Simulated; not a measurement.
# CuO: a trial structure relaxed, part 2 of 3

Aim: relax a trial structure of CuO and see where it ends.

DFT PBE, scalar-relativistic, plane waves, PAW. The steps go on from the part before.

## (3) Coarse relaxation

Input file input.yaml:

```yaml
crystal:
  lattice:
    - [2.34465003, -1.71340001, 0.0]
    - [2.34465003, 1.71340001, 0.0]
    - [-0.86054999, 0.0, 5.05944014]
  atoms:
    - { symbol: Cu, position: [0.0032, 0.49680001, 0.0], spin: 1.0 }
    - { symbol: Cu, position: [0.49680001, 0.0032, 0.5], spin: 1.0 }
    - { symbol: O, position: [0.57139999, 0.40560001, 0.25369999] }
    - { symbol: O, position: [0.40560001, 0.57139999, 0.75369999] }
basis:
  ecutwfc: 420
kpoints:
  mp_grid: { grid: [6, 6, 4] }
hamiltonian:
  xc: pbe
scf:
  occupations: { method: gaussian, width: 0.1 }
  lower_state_search: "off"
output:
  forces: true
  stress: true
  eigenvalues: true
  populations: true
magnetization:
  spin_polarized: true
relax:
  adjacent_minimum: "off"
  f_tol: 0.04
  max_steps: 70
  cell: { stress_tol: 0.4 }
```

Started as:

```sh
dft run input.yaml --threads 1 --pin off --max-ram 2560MiB --backend cpu --events-out ev --progress --plain --runs-dir out
```

What it wrote:

```text
Warning: RAYON_NUM_THREADS=1 ignored (pool sized by the plan → 1); use --threads N
Engine: dft, x86_64-unknown-linux-gnu
Pseudopotentials: kind: paw
Pseudopotential: Cu, paw, valence charge 19, recommended cutoff 420 eV (normal), Cu.paw
Pseudopotential: O, paw, valence charge 6, recommended cutoff 420 eV (normal), O.paw
Functional definition: PBE
  parameter kappa = 0.804
  parameter beta = 0.06672455060314922
  exchange = pbe_x(kappa = kappa, mu = beta*pi^2/3)
  correlation = pbe_c(beta = beta)
Crystal: 4 atoms, lattice volume = 40.651 Å³
Basis set: ecut = 420 eV, 789 PW (Γ), exchange–correlation on 40×40×72 points (8 copies of the dense FFT grid, shifted against one another)
Bands: 32, of which v1, the nominal top of the filled ones, is band 25 counted from 1 (24 counted from 0)
Symmetry: 2 space group operations
Space group: Cc (ITA 9), of the structure as read, at distance tolerance 3.4e-5 Å
Magnetic group: BNS 9.37 (UNI 44), of the structure as read, at distance tolerance 3.4e-5 Å
k-points: 47 of 144 (time reversal used)
Non-local potential: Cu, projectors of the file, l = 0: 3, l = 1: 2, l = 2: 3, l = 3: 1
Non-local potential: O, projectors of the file, l = 0: 2, l = 1: 2, l = 2: 1
PAW form: soft (Blöchl's): semilocal exchange-correlation on the pseudo side does not see the compensation charge
PAW one-centre angular grid: Cu, 590 points (default); XC on 64 Gauss nodes
PAW one-centre angular grid: O, 110 points (default); XC on 64 Gauss nodes
Initial density: superposition of atomic densities (chi_scale 0.1, normalization cell, long waves kept (reshape's long-wave potential 0.00 eV rms))
Starting moments: Σ|m| = 2 μB on 2 of 4 sites
Initial wavefunctions: pseudopotential atomic-orbital guess
Functional: x = pbe(κ = 0.804, μ = 0.2195149727645171), c = pbe(β = 0.06672455060314922)
iter 1 solved again at ethr=5.72e-4 eV; its pass at ethr=3.10e-3 eV (dr2=2.86e-1 eV) is discarded
SCF iter   1: F=—  HF=-14381.734285 eV  |F-HF|=—  |Δ(HF+E_count)|=         —  Δρ=8.48e-2 (↑8.39e-2 ↓8.48e-2)  dr2=2.87e-1  dr2_m=2.37e0  M=0.579 μB ∫|m|=0.627 μB  β_m=0.30  ethr=5.72e-4  ⟨swp⟩=1.1  Hψ=14199  notcnv=0
preconditioner: auto → Kerker (q_TF=auto, 2.824 Å⁻¹)  [metal: Δε(μ)=0.016 eV  Ē_g=13.324 eV  σ=0.100 eV  W_gap=0.09  n_scr=20 (ndim 8)  ℏωp=34.0 eV  f_vac=0.000  D(μ)=2.09/eV (n_scr^D=20)]
spin=Collinear: Kerker preconditioning applied to the charge; magnetization (m = ρ↑ − ρ↓) channel mixes plain (no charge-response kernel on spin).
SCF iter   2: F=—  HF=-14381.974554 eV  |F-HF|=—  |Δ(HF+E_count)|=   2.40e-1  Δρ=6.78e-2 (↑6.78e-2 ↓5.44e-2)  dr2=1.81e-1  dr2_m=1.24e0  M=0.562 μB ∫|m|=0.607 μB  β_m=0.30  ethr=5.72e-4  ⟨swp⟩=2.3  Hψ=4136  notcnv=0
SCF iter   3: F=—  HF=-14382.123460 eV  |F-HF|=—  |Δ(HF+E_count)|=   1.49e-1  Δρ=5.16e-2 (↑5.16e-2 ↓4.05e-2)  dr2=1.09e-1  dr2_m=7.07e-1  M=0.513 μB ∫|m|=0.554 μB  β_m=0.30  ethr=3.61e-4  ⟨swp⟩=1.8  Hψ=3770  notcnv=0  defer=3
SCF iter   4: F=—  HF=-14382.255971 eV  |F-HF|=—  |Δ(HF+E_count)|=   1.33e-1  Δρ=3.64e-2 (↑3.64e-2 ↓2.80e-2)  dr2=3.07e-2  dr2_m=3.84e-1  M=0.489 μB ∫|m|=0.528 μB  β_m=0.30  ethr=2.18e-4  ⟨swp⟩=2.0  Hψ=4802  notcnv=0  defer=11
SCF iter   5: F=—  HF=-14382.271085 eV  |F-HF|=—  |Δ(HF+E_count)|=   1.51e-2  Δρ=2.66e-2 (↑2.66e-2 ↓2.45e-2)  dr2=3.94e-3  dr2_m=2.42e-1  M=0.439 μB ∫|m|=0.475 μB  β_m=0.30  ethr=6.14e-5  ⟨swp⟩=1.2  Hψ=3641  notcnv=0  defer=92
SCF iter   6: F=—  HF=-14382.285404 eV  |F-HF|=—  |Δ(HF+E_count)|=   1.43e-2  Δρ=2.07e-2 (↑1.97e-2 ↓2.07e-2)  dr2=2.09e-4  dr2_m=1.52e-1  M=0.401 μB ∫|m|=0.434 μB  β_m=0.30  ethr=7.87e-6  ⟨swp⟩=2.0  Hψ=5088  notcnv=0  defer=137
SCF iter   7: F=—  HF=-14382.294436 eV  |F-HF|=—  |Δ(HF+E_count)|=   9.03e-3  Δρ=1.73e-2 (↑1.48e-2 ↓1.73e-2)  dr2=1.60e-3  dr2_m=9.60e-2  M=0.369 μB ∫|m|=0.400 μB  β_m=0.30  ethr=4.17e-7  ⟨swp⟩=2.4  Hψ=4918  notcnv=0  defer=137
SCF iter   8: F=—  HF=-14382.299677 eV  |F-HF|=—  |Δ(HF+E_count)|=   5.24e-3  Δρ=1.37e-2 (↑1.18e-2 ↓1.37e-2)  dr2=1.03e-3  dr2_m=6.05e-2  M=0.344 μB ∫|m|=0.372 μB  β_m=0.30  ethr=4.17e-7  ⟨swp⟩=2.1  Hψ=4578  notcnv=0  defer=137
SCF iter   9: F=—  HF=-14382.303356 eV  |F-HF|=—  |Δ(HF+E_count)|=   3.68e-3  Δρ=1.12e-2 (↑9.30e-3 ↓1.12e-2)  dr2=1.05e-3  dr2_m=3.92e-2  M=0.321 μB ∫|m|=0.346 μB  β_m=0.30  ethr=4.17e-7  ⟨swp⟩=2.0  Hψ=4377  notcnv=0  defer=137
Mixer restart at iter 9: flushing history
spin-set hold released at iteration 9 (site moments contracting): the magnetisation degrees of freedom join the quasi-Newton model from the next iteration; the mixer history was flushed
SCF iter  10: F=—  HF=-14382.305687 eV  |F-HF|=—  |Δ(HF+E_count)|=   2.33e-3  Δρ=9.06e-3 (↑7.66e-3 ↓9.06e-3)  dr2=6.04e-4  dr2_m=2.60e-2  M=0.300 μB ∫|m|=0.323 μB  β_m=0.50  ethr=4.17e-7  ⟨swp⟩=2.2  Hψ=4152  notcnv=0  defer=137
SCF iter  11: F=—  HF=-14382.310805 eV  |F-HF|=—  |Δ(HF+E_count)|=   5.12e-3  Δρ=3.11e-3 (↑2.83e-3 ↓3.11e-3)  dr2=7.34e-5  dr2_m=3.27e-3  M=0.212 μB ∫|m|=0.227 μB  β_m=0.82  ethr=4.17e-7  ⟨swp⟩=2.0  Hψ=5217  notcnv=0  defer=137
SCF iter  12: F=—  HF=-14382.312829 eV  |F-HF|=—  |Δ(HF+E_count)|=   2.02e-3  Δρ=1.90e-3 (↑1.90e-3 ↓1.05e-3)  dr2=1.16e-3  dr2_m=4.45e-4  M=0.131 μB ∫|m|=0.140 μB  β_m=0.91  ethr=1.47e-7  ⟨swp⟩=2.4  Hψ=5477  notcnv=0  defer=139
SCF iter  13: F=—  HF=-14382.313268 eV  |F-HF|=—  |Δ(HF+E_count)|=   4.39e-4  Δρ=1.98e-3 (↑1.07e-3 ↓1.98e-3)  dr2=1.49e-3  dr2_m=3.60e-4  M=0.110 μB ∫|m|=0.117 μB  β_m=0.76  ethr=1.47e-7  ⟨swp⟩=3.2  Hψ=6098  notcnv=0  defer=139
SCF iter  14: F=—  HF=-14382.313251 eV  |F-HF|=—  |Δ(HF+E_count)|=   1.66e-5  Δρ=7.38e-4 (↑4.28e-4 ↓7.38e-4)  dr2=1.40e-4  dr2_m=7.60e-5  M=0.056 μB ∫|m|=0.059 μB  β_m=0.88  ethr=1.47e-7  ⟨swp⟩=2.0  Hψ=5283  notcnv=0  defer=144
SCF iter  15: F=—  HF=-14382.313340 eV  |F-HF|=—  |Δ(HF+E_count)|=   8.86e-5  Δρ=3.78e-4 (↑1.73e-4 ↓3.78e-4)  dr2=3.79e-5  dr2_m=1.73e-5  M=0.027 μB ∫|m|=0.029 μB  β_m=0.94  ethr=1.47e-7  ⟨swp⟩=2.0  Hψ=4523  notcnv=0  defer=156
SCF iter  16: F=—  HF=-14382.313353 eV  |F-HF|=—  |Δ(HF+E_count)|=   1.27e-5  Δρ=9.06e-5 (↑9.06e-5 ↓2.40e-5)  dr2=1.38e-6  dr2_m=9.92e-7  M=0.006 μB ∫|m|=0.007 μB  β_m=0.89  ethr=7.57e-8  ⟨swp⟩=2.0  Hψ=4768  notcnv=0  defer=160
SCF iter  17: F=—  HF=-14382.313354 eV  |F-HF|=—  |Δ(HF+E_count)|=   1.43e-6  Δρ=3.24e-5 (↑3.24e-5 ↓1.94e-5)  dr2=5.69e-7  dr2_m=8.84e-8  M=0.002 μB ∫|m|=0.002 μB  β_m=0.94  ethr=2.77e-9  ⟨swp⟩=2.1  Hψ=4706  notcnv=0  defer=164
iter 18 did not close the SCF: its close was put off for a magnetic moment that had not settled (scf_convergence_deferred on its scf_iter line)
SCF iter  18: F=-14382.313354 eV  HF=-14382.313354 eV  |F-HF|=1.40e-8  |Δ(HF+E_count)|=   8.33e-8  Δρ=7.13e-6 (↑3.75e-6 ↓7.13e-6)  dr2=2.92e-8  dr2_m=5.62e-9  M=-0.000 μB ∫|m|=0.000 μB  β_m=0.97  ethr=2.00e-10  ⟨swp⟩=6.9  Hψ=12713  notcnv=0
iter 19 did not close the SCF: its close was put off for a magnetic moment that had not settled (scf_convergence_deferred on its scf_iter line)
SCF iter  19: F=-14382.313354 eV  HF=-14382.313354 eV  |F-HF|=1.11e-9  |Δ(HF+E_count)|=   9.92e-9  Δρ=1.87e-6 (↑1.87e-6 ↓1.66e-6)  dr2=2.51e-9  dr2_m=3.72e-10  M=-0.000 μB ∫|m|=0.000 μB  β_m=0.99  ethr=5.84e-11  ⟨swp⟩=2.0  Hψ=8572  notcnv=0
SCF iter  20: F=-14382.313354 eV  HF=-14382.313354 eV  |F-HF|=3.64e-11  |Δ(HF+E_count)|=   1.80e-9  Δρ=4.22e-7 (↑4.22e-7 ↓3.85e-7)  dr2=1.91e-10  dr2_m=9.56e-12  M=0.000 μB ∫|m|=0.000 μB  ethr=5.02e-12  ⟨swp⟩=1.3  Hψ=7784  notcnv=0
WARN: the starting moments were not kept: the SCF closed with an absolute magnetisation of 1.2e-5 μB, where they sum to 2 μB in size (2 sites). That is at most 0.1 of that sum. Measured as dr2_m measures the in/out step, that magnetisation stands 1.2e-10 eV from none, at or under the dr2_threshold of 1.0e-7 eV: it is no larger than a step whose dr2_m would equal this threshold. The system may hold no moment; this SCF shows only that its start led to no more than that. To try another start: raise the starting moments (crystal.atoms[].spin, magnetization.per_species, magnetization.initial_magnetization, or on a non-collinear deck that types none of these the spinor_matrix: blocks that start its atoms; where the total moment is fixed, keep their sum and leave initial_magnetization as it is; typed ones take the place of any that the run laid by itself, positive ones on a crystal's lanthanoids without a Hubbard term where scf.initial_density.shell_occupations: [] is typed) or, if the notice of its spin-set hold's release reads "site moments contracting" or "site moments show no strong build", lengthen the hold (scf.mixing.spin_hold: { on: { confirm: 4 } }). Each may lead to a state that holds a moment. A second SCF, from the converged charge density, with the starting moments and any scf.initial_density.shell_occupations laid on it anew, would have followed, and was not run: the deck does not ask for one (magnetization.retry_lost_moments is false, the default). To let it run, set magnetization.retry_lost_moments: true and run the deck again, where that key's refused combinations let it; where memory then withholds it, that run's warning says so.
SCF 1 converged in 20 iterations: F = -14382.313354 eV  dr2 = 1.91e-10
relax step   1: F+E_penalty+E_count = -14382.31335430 eV  Δ(F+E_penalty+E_count) = +0.000e0 eV  max|allowed force component| = 6.132e-1 eV/Å  Δτ_max = 0.0000 Å  P = +5.730 GPa  Ω = 40.651 Å³  (20 SCF iters, dr2 threshold 1.00e-7 eV, accepted)
[... from here on, the SCF cycles and remarks between the steps are left out ...]
relax step   2: F+E_penalty+E_count = -14382.38495531 eV  Δ(F+E_penalty+E_count) = -7.160e-2 eV  max|allowed force component| = 4.616e-1 eV/Å  Δτ_max = 0.0377 Å  P = +1.803 GPa  Ω = 41.988 Å³  energy of the carried Pulay correction = -5.914e-3 eV  (11 SCF iters, dr2 threshold 4.00e-7 eV, accepted)
relax step   3: F+E_penalty+E_count = -14382.45060247 eV  Δ(F+E_penalty+E_count) = -6.565e-2 eV  max|allowed force component| = 2.450e-1 eV/Å  Δτ_max = 0.0946 Å  P = +3.813 GPa  Ω = 42.522 Å³  energy of the carried Pulay correction = -8.221e-3 eV  (9 SCF iters, dr2 threshold 4.00e-7 eV, accepted)
relax step   4: F+E_penalty+E_count = -14382.47922970 eV  Δ(F+E_penalty+E_count) = -2.863e-2 eV  max|allowed force component| = 6.409e-2 eV/Å  Δτ_max = 0.0885 Å  P = -1.294 GPa  Ω = 44.042 Å³  energy of the carried Pulay correction = -1.463e-2 eV  (9 SCF iters, dr2 threshold 4.00e-7 eV, accepted)
relax step   5: F+E_penalty+E_count = -14382.48930437 eV  Δ(F+E_penalty+E_count) = -1.007e-2 eV  max|allowed force component| = 4.676e-3 eV/Å  Δτ_max = 0.0067 Å  P = +0.154 GPa  Ω = 43.530 Å³  energy of the carried Pulay correction = -1.250e-2 eV  (8 SCF iters, dr2 threshold 4.00e-7 eV, accepted)
relax step   6: F+E_penalty+E_count = -14382.48976956 eV  Δ(F+E_penalty+E_count) = -4.652e-4 eV  max|allowed force component| = 1.308e-3 eV/Å  Δτ_max = 0.0033 Å  P = +0.011 GPa  Ω = 43.620 Å³  energy of the carried Pulay correction = -1.287e-2 eV  (7 SCF iters, dr2 threshold 4.00e-7 eV, accepted)
relax step   7: F+E_penalty+E_count = -14382.53701236 eV  Δ(F+E_penalty+E_count) = -4.724e-2 eV  max|allowed force component| = 4.656e-4 eV/Å  Δτ_max = 0.0000 Å  P = +1.555 GPa  Ω = 43.620 Å³  stress off target by 2.99e0 GPa  SCF on the basis re-selected at this cell (its energy is not comparable with the rows above)  (9 SCF iters)
relax step   8: F+E_penalty+E_count = -14382.55640128 eV  Δ(F+E_penalty+E_count) = -1.939e-2 eV  max|allowed force component| = 4.555e-3 eV/Å  Δτ_max = 0.0317 Å  P = +0.649 GPa  Ω = 44.186 Å³  energy of the carried Pulay correction = -2.553e-3 eV  (8 SCF iters, dr2 threshold 4.00e-7 eV, accepted)
relax step   9: F+E_penalty+E_count = -14382.56073071 eV  Δ(F+E_penalty+E_count) = -4.329e-3 eV  max|allowed force component| = 1.651e-2 eV/Å  Δτ_max = 0.0255 Å  P = -0.235 GPa  Ω = 44.619 Å³  energy of the carried Pulay correction = -4.705e-3 eV  (8 SCF iters, dr2 threshold 4.00e-7 eV, accepted)
relax step  10: F+E_penalty+E_count = -14382.57507695 eV  Δ(F+E_penalty+E_count) = -1.435e-2 eV  max|allowed force component| = 1.814e-2 eV/Å  Δτ_max = 0.0000 Å  P = +0.077 GPa  Ω = 44.619 Å³  stress off target by 6.95e-1 GPa  SCF on the basis re-selected at this cell (its energy is not comparable with the rows above)  (7 SCF iters)
relax step  11: F+E_penalty+E_count = -14382.57847579 eV  Δ(F+E_penalty+E_count) = -3.399e-3 eV  max|allowed force component| = 9.399e-4 eV/Å  Δτ_max = 0.0020 Å  P = +0.102 GPa  Ω = 44.681 Å³  energy of the carried Pulay correction = -2.260e-4 eV  (8 SCF iters, dr2 threshold 4.00e-7 eV, accepted)
relax step  12: F+E_penalty+E_count = -14382.57935703 eV  Δ(F+E_penalty+E_count) = -8.812e-4 eV  max|allowed force component| = 9.191e-4 eV/Å  Δτ_max = 0.0000 Å  P = +0.129 GPa  Ω = 44.681 Å³  stress off target by 4.22e-1 GPa  SCF on the basis re-selected at this cell (its energy is not comparable with the rows above)  (5 SCF iters)
relax step  13: F+E_penalty+E_count = -14382.57994173 eV  Δ(F+E_penalty+E_count) = -5.847e-4 eV  max|allowed force component| = 2.473e-4 eV/Å  Δτ_max = 0.0003 Å  P = +0.025 GPa  Ω = 44.735 Å³  energy of the carried Pulay correction = -2.194e-4 eV  (6 SCF iters, dr2 threshold 4.00e-7 eV, accepted)
relax step  14: F+E_penalty+E_count = -14382.58031723 eV  Δ(F+E_penalty+E_count) = -3.755e-4 eV  max|allowed force component| = 2.461e-4 eV/Å  Δτ_max = 0.0000 Å  P = +0.031 GPa  Ω = 44.735 Å³  stress off target by 1.65e-1 GPa  SCF on the basis re-selected at this cell (its energy is not comparable with the rows above)  (5 SCF iters)
basis re-selected at this cell: Δ(F+E_penalty+E_count) = -3.755e-4 eV, ΔP = +0.005 GPa vs the last step (what re-selecting the basis moved, of the pressure what is left beyond the Pulay correction that the steps carried, after the strain that the cell walked since its last selection, with what the two solves' SCF thresholds leave and, on support functions, any second-order correction that the steps lacked; it is no measure of the basis error at this ecutwfc). This SCF's stress stands 1.65e-1 GPa from its target on what of the cell is left free (relax.cell.stress_tol is 4.00e-1 GPa) and its largest allowed force component is 2.46e-4 eV/Å (relax.f_tol is 4.00e-2 eV/Å): within both
SCF converged after 5 iterations
Magnetization: 0.0000 μB (25.0000 up, 25.0000 down)
Absolute magnetization: 0.0000 μB (∫|ρ↑−ρ↓|, with the PAW one-centre terms)
Spin contamination: 0.0000 ħ² per cell (⟨S²⟩ above its minimum at these occupations)
Per-site moments (μB) at R_I (Å): [(2.0635086530969463e-7, 0.8073974096966581), (2.063508650024209e-7, 0.8073974096966579), (1.0559331887440928e-7, 0.8073974096966579), (1.0559331885400456e-7, 0.8073974096966581)]
Free energy (F): -14382.580317 eV
Harris-Foulkes:  -14382.580317 eV  (|F-HF|=2.12e-9)
Internal energy: -14382.571725 eV  (E = F + TS)
E sigma→0 (E₀):  -14382.576021 eV
Entropy (-TS):   -0.008592 eV (-2.148 meV/atom)
Fermi energy:    10.725017 eV
--- Per-component energies (eV) ---
  E_band       = -933.501013
  E_kinetic    = 941.047314
  E_local      = -10190.068110  (includes V_loc(G=0)·N_el)
  E_nonlocal   = 876.053902
  E_hartree    = 4410.480181
  E_xc         = -323.263912
  E_vxc        = -414.880765  (∫ρ·V_xc dr)
  E_paw        = -3637.465333  (= ΣΔE_a)
  E_vpaw       = -966.620142  (= ΣTr[D̂ρ^β])
  E_aug_tail   = 0.005481  (compensation charges beyond the density's cutoff)
  E_ewald      = -6459.361250
  E_smearing   = -0.008592  (= −TS)
  E_closure    = 0.000000  (closes the sum)
  Σ components = -14382.580317   (vs F -14382.580317, Δ=0.00e0)
--- Forces (eV/Å), atoms counted from 1 ---
  atom   1  Cu    -0.00002489     0.00013629     0.00001063
  atom   2  Cu    -0.00002489    -0.00013629     0.00001063
  atom   3  O      0.00002481     0.00024608    -0.00001073
  atom   4  O      0.00002481    -0.00024608    -0.00001073
  max |Σ_I F_I| component: 2.00e-7 eV/Å
--- Stress (GPa, compression-positive) ---
       -0.062474      -0.000000      -0.005017
       -0.000000       0.164840      -0.000000
       -0.005016      -0.000000      -0.010188
  P = ⅓ Tr σ = 0.0307 GPa (0.307 kbar)
--- Band table (eV; the first three rows and the last of 94) ---
  k-point 0 ↑: bands = ["-101.9863", "-101.9860", "-59.4835", "-59.4834", "-59.4465", "-59.4412", "-59.1402", "-59.1402", "-9.0675", "-7.7693", "2.6314", "5.2963", "5.3279", "7.0131", "7.2535", "7.2559", "7.4613", "7.7513", "8.2218", "8.3380", "8.3501", "8.3614", "8.4501", "8.8105", "11.3546", "11.3905", "12.0594", "16.7480", "17.9126", "23.8513", "25.0459", "25.0624"]
[... 3 lines left out ...]
--- Relaxed structure (10 steps of the walk, 10 accepted, 4 SCFs on fresh bases) ---
  F+E_penalty+E_count = -14382.58031723 eV   max|allowed force component| = 2.461e-4 eV/Å   (the final SCF, on the basis selected at the relaxed cell)
  cell:  # Å, volume = 44.7346 Å³
    - [2.0919312748252348, -2.0665251130361764, 0.16627931884585664]
    - [2.0919312748252348, 2.0665251130361764, 0.16627931884585664]
    - [-0.4089869128191201, -1.8217109102212802e-17, 5.141482705764494]
  atoms:
    - { symbol: Cu, position: [-0.0057465731646129115, 0.4942451668111479, 0.0018498847646750242] }
    - { symbol: Cu, position: [0.49424516681114794, -0.005746573164612898, 0.5018498847646751] }
    - { symbol: O, position: [0.49427735717976684, 0.49422405917369805, 0.25185010523532486] }
    - { symbol: O, position: [0.494224059173698, 0.4942773571797668, 0.7518501052353247] }
--- Löwdin populations: 4 sites ---
  site symbol       q [e]    m [muB]
     0     Cu     18.0145     0.0000
     1     Cu     18.0145     0.0000
     2      O      6.8759     0.0000
     3      O      6.8759     0.0000
  spilling = 0.004385 (of n_electrons = 50.000000)
```

Wall time 4 min (1 thread of Intel Xeon Platinum 8259CL at 2.50GHz (Skylake/Cascade Lake), shared host); peak memory 0.43 GiB.

Relaxation path:

| step | E - E(step 1) (eV/cell) | largest force component (eV/Å) | pressure (GPa) | volume (Å³) |
| --- | --- | --- | --- | --- |
| 1 | 0.0000 | 0.6132 | 5.73 | 40.65 |
| 2 | -0.0716 | 0.4616 | 1.80 | 41.99 |
| 3 | -0.1372 | 0.2450 | 3.81 | 42.52 |
| 4 | -0.1659 | 0.0641 | -1.29 | 44.04 |
| 5 | -0.1760 | 0.0047 | 0.15 | 43.53 |
| 6 | -0.1764 | 0.0013 | 0.01 | 43.62 |
| 7 | -0.2237 | 0.0005 | 1.56 | 43.62 |
| 8 | -0.2430 | 0.0046 | 0.65 | 44.19 |
| 9 | -0.2474 | 0.0165 | -0.24 | 44.62 |
| 10 | -0.2617 | 0.0181 | 0.08 | 44.62 |
| 11 | -0.2651 | 0.0009 | 0.10 | 44.68 |
| 12 | -0.2660 | 0.0009 | 0.13 | 44.68 |
| 13 | -0.2666 | 0.0002 | 0.03 | 44.73 |
| 14 | -0.2670 | 0.0002 | 0.03 | 44.73 |

Step 1 is the start. Steps 7, 10, 12, 14 each repeat the geometry before them on a plane-wave basis chosen anew, so the energy can jump there without any move.

Lengths and angles in the start's conventional setting:

|  | before | after | change |
| --- | --- | --- | --- |
| a (Å) | 4.689 | 4.197 | -10.5 % |
| b (Å) | 3.427 | 4.133 | +20.6 % |
| c (Å) | 5.132 | 5.158 | +0.5 % |
| β (°) | 99.65 | 90.00 | -9.7 % |
| volume (Å³/atom) | 10.16 | 11.18 | +10.0 % |
| shortest distance (Å) | 1.907 | 1.957 | +2.6 % |
| space group (0.01 Å) | Cc | Cccm | changed |

Site by site:

| atom | Löwdin electrons |
| --- | --- |
| Cu1 | 18.01 |
| Cu2 | 18.01 |
| O3 | 6.88 |
| O4 | 6.88 |

The Löwdin counts miss 0.22 of the 50 electrons, which the atomic orbitals do not span, so they are no charges.

[end of part 2 of 3]
